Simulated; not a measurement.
# C2H7GeIn: single points with varied inputs, part 2 of 2

Gaussian basis; the settings change from run to run. The steps go on from the part before.

## Step 6: B2GP-PLYP/def2-mTZVP

Options: atoms shaken by 0.03 Å.

File in.yaml:

```yaml
crystal:
  periodic: [false, false, false]
  atoms:
    - {symbol: C, position_ang: [-0.757370, 1.460277, -0.034661]}
    - {symbol: C, position_ang: [-0.188282, 0.264621, -0.049413]}
    - {symbol: Ge, position_ang: [0.763157, -0.445379, 1.454701]}
    - {symbol: In, position_ang: [-0.211339, -0.873587, -1.947766]}
    - {symbol: H, position_ang: [-0.783339, 2.037339, 0.913633]}
    - {symbol: H, position_ang: [-1.251235, 1.869477, -0.891574]}
    - {symbol: H, position_ang: [2.161059, -0.744015, 1.205541]}
    - {symbol: H, position_ang: [0.115243, -1.797615, 1.961303]}
    - {symbol: H, position_ang: [0.584851, 0.615018, 2.664659]}
    - {symbol: H, position_ang: [-1.035852, -0.024501, -3.210479]}
    - {symbol: H, position_ang: [0.447039, -2.424243, -2.104267]}
basis:
  gaussian: {orbitals: def2-mTZVP}
hamiltonian: {xc: {name: B2GP-PLYP}}
```

Launch:

```sh
$ dft run in.yaml --threads 4 --pin off --events-out ev --progress --plain --max-ram 10444MiB
```

What it wrote:

```text
Functional definition: B2GP-PLYP
  name "B2GP-PLYP"
  cite "Karton, Tarnopolsky, Lamère, Schatz & Martin, J. Phys. Chem. A 112, 12868 (2008) doi:10.1021/jp801805p"
  cite "Becke, Phys. Rev. A 38, 3098 (1988) doi:10.1103/PhysRevA.38.3098"
  cite "Lee, Yang & Parr, Phys. Rev. B 37, 785 (1988) doi:10.1103/PhysRevB.37.785"
  parameter a = 0.65
  parameter c = 0.36
  exchange = (1 - a)*b88_x + a*exact_x
  correlation = (1 - c)*lyp_c + c*(mp2_os + mp2_ss)
1380 factors; integrals over basis functions are off by at most 1.0e-3 eV
mean field evaluation 1: about -63840.4420 eV, gradient 4.1e1 eV
mean field evaluation 2: about -63840.4446 eV, gradient 4.1e1 eV
mean field evaluation 4: about -63844.7005 eV, gradient 3.5e0 eV
mean field evaluation 8: about -63844.7400 eV, gradient 2.2e-1 eV
mean field evaluation 16: about -63844.7402 eV, gradient 1.4e-4 eV
mean field -63844.74022194 eV, -2346.2509276372 hartree, gradient 9.3e-6 eV, S^2 0.000000; 0 other end points of the search recorded, 0 dependent functions left out
15 core orbitals not correlated: weight in the atoms' cores, before any rotation towards them, 1.000 or more for the frozen orbitals, at most 0.000 for the correlated occupied ones
reference -63844.74037948 eV, -2346.2509334265 hartree; 21, 21 occupied and 95, 95 virtual orbitals, 1380 factors
second order -18.83253842 eV of doubles, -0.00000000 eV of singles
Total energy: -63851.52009331 eV, -2346.5000833144 hartree
```

Wall time 2.6 s (4 threads of AMD EPYC 7B13, shared host).

## Step 7: revPBE/def2-TZVP

Options: D4 dispersion.

File in.yaml:

```yaml
crystal:
  periodic: [false, false, false]
  atoms:
    - {symbol: C, position_ang: [-0.731452, 1.443081, -0.032862]}
    - {symbol: C, position_ang: [-0.145489, 0.242835, -0.071662]}
    - {symbol: Ge, position_ang: [0.736069, -0.441418, 1.516343]}
    - {symbol: In, position_ang: [-0.234118, -0.842227, -1.924375]}
    - {symbol: H, position_ang: [-0.738705, 2.067626, 0.862927]}
    - {symbol: H, position_ang: [-1.240680, 1.876774, -0.893989]}
    - {symbol: H, position_ang: [2.224688, -0.711699, 1.224518]}
    - {symbol: H, position_ang: [0.097579, -1.776056, 1.946760]}
    - {symbol: H, position_ang: [0.619133, 0.575440, 2.670366]}
    - {symbol: H, position_ang: [-1.070721, -0.035276, -3.202927]}
    - {symbol: H, position_ang: [0.483696, -2.399091, -2.095088]}
basis:
  gaussian: {orbitals: def2-TZVP}
hamiltonian: {xc: {name: revPBE}, dispersion: d4}
output: {forces: true}
```

Launched as before.

What it wrote:

```text
Functional definition: revPBE
  name "revPBE"
  cite "Zhang & Yang, Phys. Rev. Lett. 80, 890 (1998) doi:10.1103/PhysRevLett.80.890"
  cite "Perdew, Burke & Ernzerhof, Phys. Rev. Lett. 77, 3865 (1996) doi:10.1103/PhysRevLett.77.3865"
  parameter kappa = 1.245
  parameter beta = 0.06672455060314922
  exchange = pbe_x(kappa = kappa, mu = beta*pi^2/3)
  correlation = pbe_c(beta = beta)
1414 factors; their error is unknown
mean field evaluation 1: about -63863.5156 eV, gradient 7.1e1 eV
mean field evaluation 2: about -63793.5167 eV, gradient 1.5e2 eV
mean field evaluation 4: about -63875.3094 eV, gradient 1.3e1 eV
mean field evaluation 8: about -63875.5217 eV, gradient 9.6e-2 eV
mean field evaluation 16: about -63875.4936 eV, gradient 3.6e-4 eV
mean field -63875.49364073 eV, -2347.3810949322 hartree, gradient 5.0e-5 eV, S^2 0.000000; 0 other end points of the search recorded, 0 dependent functions left out
the calculation of the forces begins
reference -63875.49372049 eV, -2347.3810978634 hartree; 36, 36 occupied and 166, 166 virtual orbitals, 1414 factors
Total energy: -63876.16967422 eV, -2347.4059387048 hartree
Atom 0 at    -0.731452     1.443081    -0.032862 Å, force    -0.197906     0.401348     0.007260 eV/Å
Atom 1 at    -0.145489     0.242835    -0.071662 Å, force     0.182360    -0.370396    -0.007740 eV/Å
Atom 2 at     0.736069    -0.441418     1.516343 Å, force     0.066230    -0.056063     0.112955 eV/Å
Atom 3 at    -0.234118    -0.842227    -1.924375 Å, force     0.010362    -0.104102    -0.122501 eV/Å
Atom 4 at    -0.738705     2.067626     0.862927 Å, force    -0.011496     0.168555     0.213745 eV/Å
Atom 5 at    -1.240680     1.876774    -0.893989 Å, force    -0.130179     0.122952    -0.202353 eV/Å
Atom 6 at     2.224688    -0.711699     1.224518 Å, force     0.186757    -0.038325    -0.037801 eV/Å
Atom 7 at     0.097579    -1.776056     1.946760 Å, force    -0.077503    -0.170439     0.051977 eV/Å
Atom 8 at     0.619133     0.575440     2.670366 Å, force    -0.015334     0.129309     0.145096 eV/Å
Atom 9 at    -1.070721    -0.035276    -3.202927 Å, force    -0.095436     0.096254    -0.139542 eV/Å
Atom 10 at     0.483696    -2.399091    -2.095088 Å, force     0.082144    -0.179093    -0.021095 eV/Å
Dipole moment:    -0.064983     0.107731    -0.032970 e Å
```

It took 1.9 s on 4 threads of AMD EPYC 7B13, shared host.

Largest force 0.448 eV/Å, dipole 0.62 D.

## Step 8: PBE-QIDH/def2-mTZVPP

Options: high accuracy.

in.yaml, as its differences from that of step 7:

```diff
@@ -15,4 +15,5 @@
 basis:
-  gaussian: {orbitals: def2-TZVP}
-hamiltonian: {xc: {name: revPBE}, dispersion: d4}
+  gaussian: {orbitals: def2-mTZVPP}
+hamiltonian: {xc: {name: PBE-QIDH}}
+accuracy: high
 output: {forces: true}
```

Same command.

What it wrote:

```text
Functional definition: PBE-QIDH
  name "PBE-QIDH"
  cite "Brémond, Sancho-García, Pérez-Jiménez & Adamo, J. Chem. Phys. 141, 031101 (2014) doi:10.1063/1.4890314"
  cite "Perdew, Burke & Ernzerhof, Phys. Rev. Lett. 77, 3865 (1996) doi:10.1103/PhysRevLett.77.3865"
  parameter a = 3^(-1/3)
  parameter c = 1/3
  exchange = (1 - a)*pbe_x + a*exact_x
  correlation = (1 - c)*pbe_c + c*(mp2_os + mp2_ss)
3196 factors; integrals over basis functions are off by at most 2.9e-8 eV
mean field evaluation 1: about -63841.3984 eV, gradient 3.8e1 eV
mean field evaluation 2: about -63841.4991 eV, gradient 3.8e1 eV
mean field evaluation 4: about -63845.0634 eV, gradient 3.3e0 eV
mean field evaluation 8: about -63845.1003 eV, gradient 1.8e-1 eV
mean field evaluation 16: about -63845.1004 eV, gradient 1.0e-4 eV
mean field -63845.10042238 eV, -2346.2641647591 hartree, gradient 4.4e-8 eV, S^2 0.000000; 0 other end points of the search recorded, 0 dependent functions left out
15 core orbitals not correlated: weight in the atoms' cores, before any rotation towards them, 1.000 or more for the frozen orbitals, at most 0.000 for the correlated occupied ones
reference -63845.10042419 eV, -2346.2641648257 hartree; 21, 21 occupied and 109, 109 virtual orbitals, 3196 factors
second order -19.57944607 eV of doubles, -0.00000000 eV of singles
the calculation of the forces begins
Total energy: -63851.62690622 eV, -2346.5040086162 hartree
Atom 0 at    -0.731452     1.443081    -0.032862 Å, force    -0.093624     0.211799     0.035756 eV/Å
Atom 1 at    -0.145489     0.242835    -0.071662 Å, force     0.066214    -0.112167     0.030076 eV/Å
Atom 2 at     0.736069    -0.441418     1.516343 Å, force     0.075634    -0.054623     0.142317 eV/Å
Atom 3 at    -0.234118    -0.842227    -1.924375 Å, force    -0.015160    -0.008307    -0.056902 eV/Å
Atom 4 at    -0.738705     2.067626     0.862927 Å, force    -0.004343    -0.098591    -0.157576 eV/Å
Atom 5 at    -1.240680     1.876774    -0.893989 Å, force     0.081975    -0.065321     0.145244 eV/Å
Atom 6 at     2.224688    -0.711699     1.224518 Å, force    -0.238932     0.048777     0.048780 eV/Å
Atom 7 at     0.097579    -1.776056     1.946760 Å, force     0.099410     0.218193    -0.066068 eV/Å
Atom 8 at     0.619133     0.575440     2.670366 Å, force     0.019825    -0.166036    -0.186533 eV/Å
Atom 9 at    -1.070721    -0.035276    -3.202927 Å, force     0.050412    -0.058520     0.062652 eV/Å
Atom 10 at     0.483696    -2.399091    -2.095088 Å, force    -0.041410     0.084796     0.002254 eV/Å
Dipole moment:    -0.058762     0.093819    -0.035077 e Å
```

Run time: 19 s. Hardware: 4 threads of AMD EPYC 7B13, shared host; peak memory 0.85 GiB.

Largest force 0.251 eV/Å, dipole 0.56 D.

## Step 9: r2SCAN/x2c-TZVPPall

This run has unrestricted orbitals, atoms shaken by 0.15 Å, high accuracy.

File in.yaml:

```yaml
crystal:
  periodic: [false, false, false]
  atoms:
    - {symbol: C, position_ang: [-0.820312, 1.330184, 0.073962]}
    - {symbol: C, position_ang: [-0.119924, 0.451404, 0.033044]}
    - {symbol: Ge, position_ang: [0.718508, -0.463405, 1.601598]}
    - {symbol: In, position_ang: [-0.252579, -0.918007, -1.665367]}
    - {symbol: H, position_ang: [-0.663059, 2.022705, 1.009012]}
    - {symbol: H, position_ang: [-1.314672, 2.034996, -0.954398]}
    - {symbol: H, position_ang: [2.458930, -0.610730, 1.375774]}
    - {symbol: H, position_ang: [0.083437, -1.674536, 2.176629]}
    - {symbol: H, position_ang: [0.502370, 0.780066, 2.919847]}
    - {symbol: H, position_ang: [-1.315973, -0.158315, -3.144284]}
    - {symbol: H, position_ang: [0.359125, -2.206087, -2.020912]}
basis:
  gaussian: {orbitals: x2c-TZVPPall}
magnetization: {spin_polarized: true, initial_magnetization: 0}
hamiltonian: {xc: {name: r2SCAN}}
accuracy: high
output: {forces: true}
```

Launched as before.

What it wrote:

```text
Functional definition: r2SCAN
  name "r2SCAN"
  cite "Furness, Kaplan, Ning, Perdew & Sun, J. Phys. Chem. Lett. 11, 8208 (2020) doi:10.1021/acs.jpclett.0c02405"
  cite "Furness, Kaplan, Ning, Perdew & Sun, J. Phys. Chem. Lett. 11, 9248 (2020) doi:10.1021/acs.jpclett.0c03077"
  parent r2scan
  parameter k0 = 0.174
  parameter k1 = 0.065
  parameter a1 = 4.9479
  exchange = r2scan_x(k0 = k0, k1 = k1, a1 = a1)
  correlation = r2scan_c
4790 factors; integrals over basis functions are off by at most 2.4e-8 eV
mean field evaluation 1: about -219309.8004 eV, gradient 5.8e1 eV
mean field evaluation 2: about -219211.2492 eV, gradient 1.2e2 eV
mean field evaluation 4: about -219324.6761 eV, gradient 1.0e1 eV
mean field evaluation 8: about -219325.0043 eV, gradient 6.6e-1 eV
mean field evaluation 16: about -219325.0061 eV, gradient 3.6e-4 eV
mean field -219325.00608415 eV, -8060.0453097640 hartree, gradient 6.7e-8 eV, S^2 0.000000; 0 other end points of the search recorded, 0 dependent functions left out
the calculation of the forces begins
reference -219325.00608913 eV, -8060.0453099471 hartree; 50, 50 occupied and 218, 218 virtual orbitals, 4790 factors
Total energy: -219325.00608913 eV, -8060.0453099471 hartree
Relativity: scalar
Atom 0 at    -0.820312     1.330184     0.073962 Å, force   -11.681254    20.668797     0.203684 eV/Å
Atom 1 at    -0.119924     0.451404     0.033044 Å, force    11.971843   -18.924348    -1.319421 eV/Å
Atom 2 at     0.718508    -0.463405     1.601598 Å, force     2.199056     3.563476     1.219463 eV/Å
Atom 3 at    -0.252579    -0.918007    -1.665367 Å, force    -2.675624     5.233354    -0.519219 eV/Å
Atom 4 at    -0.663059     2.022705     1.009012 Å, force    -1.332014    -0.613321    -1.274478 eV/Å
Atom 5 at    -1.314672     2.034996    -0.954398 Å, force     0.958785    -2.301726     2.937266 eV/Å
Atom 6 at     2.458930    -0.610730     1.375774 Å, force    -2.390186    -0.023516     0.233660 eV/Å
Atom 7 at     0.083437    -1.674536     2.176629 Å, force    -0.319814    -0.842651    -0.116782 eV/Å
Atom 8 at     0.502370     0.780066     2.919847 Å, force     0.362271    -1.645252    -1.705291 eV/Å
Atom 9 at    -1.315973    -0.158315    -3.144284 Å, force     0.779149    -0.493151     1.336524 eV/Å
Atom 10 at     0.359125    -2.206087    -2.020912 Å, force     2.127789    -4.621663    -0.995406 eV/Å
Dipole moment:     0.058569    -0.269852     0.047027 e Å
```

Wall time 38 s (4 threads of AMD EPYC 7B13, shared host); peak memory 2.3 GiB.

Largest force 23.742 eV/Å, dipole 1.35 D, ⟨S²⟩ 0.000.

## Step 10: All runs side by side

| level | charge | multiplicity | geometry | functions | energy (eV) | time |
| --- | --- | --- | --- | --- | --- | --- |
| PBE0-DH/def2-TZVP | 0 | 1 | relaxed | 202 | -63864.561 | 4.4 s |
| wB97/def2-SVP | 0 | 1 | relaxed | 121 | -63874.059 | 3.2 s |
| r2SCAN50/def2-SVPD | 1 | 2 | relaxed, point charge | 166 | -64322.480 | 20 s |
| r2SCAN0/def2-TZVPP | 0 | 1 | relaxed | 258 | -63877.919 | 6.5 s |
| B2GP-PLYP/def2-mTZVP | 0 | 1 | shaken | 131 | -63851.520 | 2.6 s |
| revPBE/def2-TZVP | 0 | 1 | relaxed | 202 | -63876.170 | 1.9 s |
| PBE-QIDH/def2-mTZVPP | 0 | 1 | relaxed | 145 | -63851.627 | 19 s |
| r2SCAN/x2c-TZVPPall | 0 | 1 | shaken | 268 | -219325.006 | 38 s |

## Step 11: Outcome

What follows sums up all 2 parts.

| quantity | value |
| --- | --- |
| runs | 8 |
| quickest | revPBE/def2-TZVP, 1.9 s |
| slowest | r2SCAN/x2c-TZVPPall, 38 s |
| spread of total energies, same state and geometry | 26.3 eV |
| dipole, same state and geometry | 0.56 to 0.63 D |

What this shows: r2SCAN/x2c-TZVPPall took 20 times as long as revPBE/def2-TZVP. The jobs differ in tasks and options as well as level. The totals spread over 26 eV; they can't be compared across methods or bases. At the PBE0-D4/def2-TZVP geometry and in the same state, the sound runs without point charges leave forces up to 0.58 eV/Å (wB97/def2-SVP), against 23.7 eV/Å where the atoms were moved. At that geometry and state the dipole changes by 13 % between the lowest and highest value.
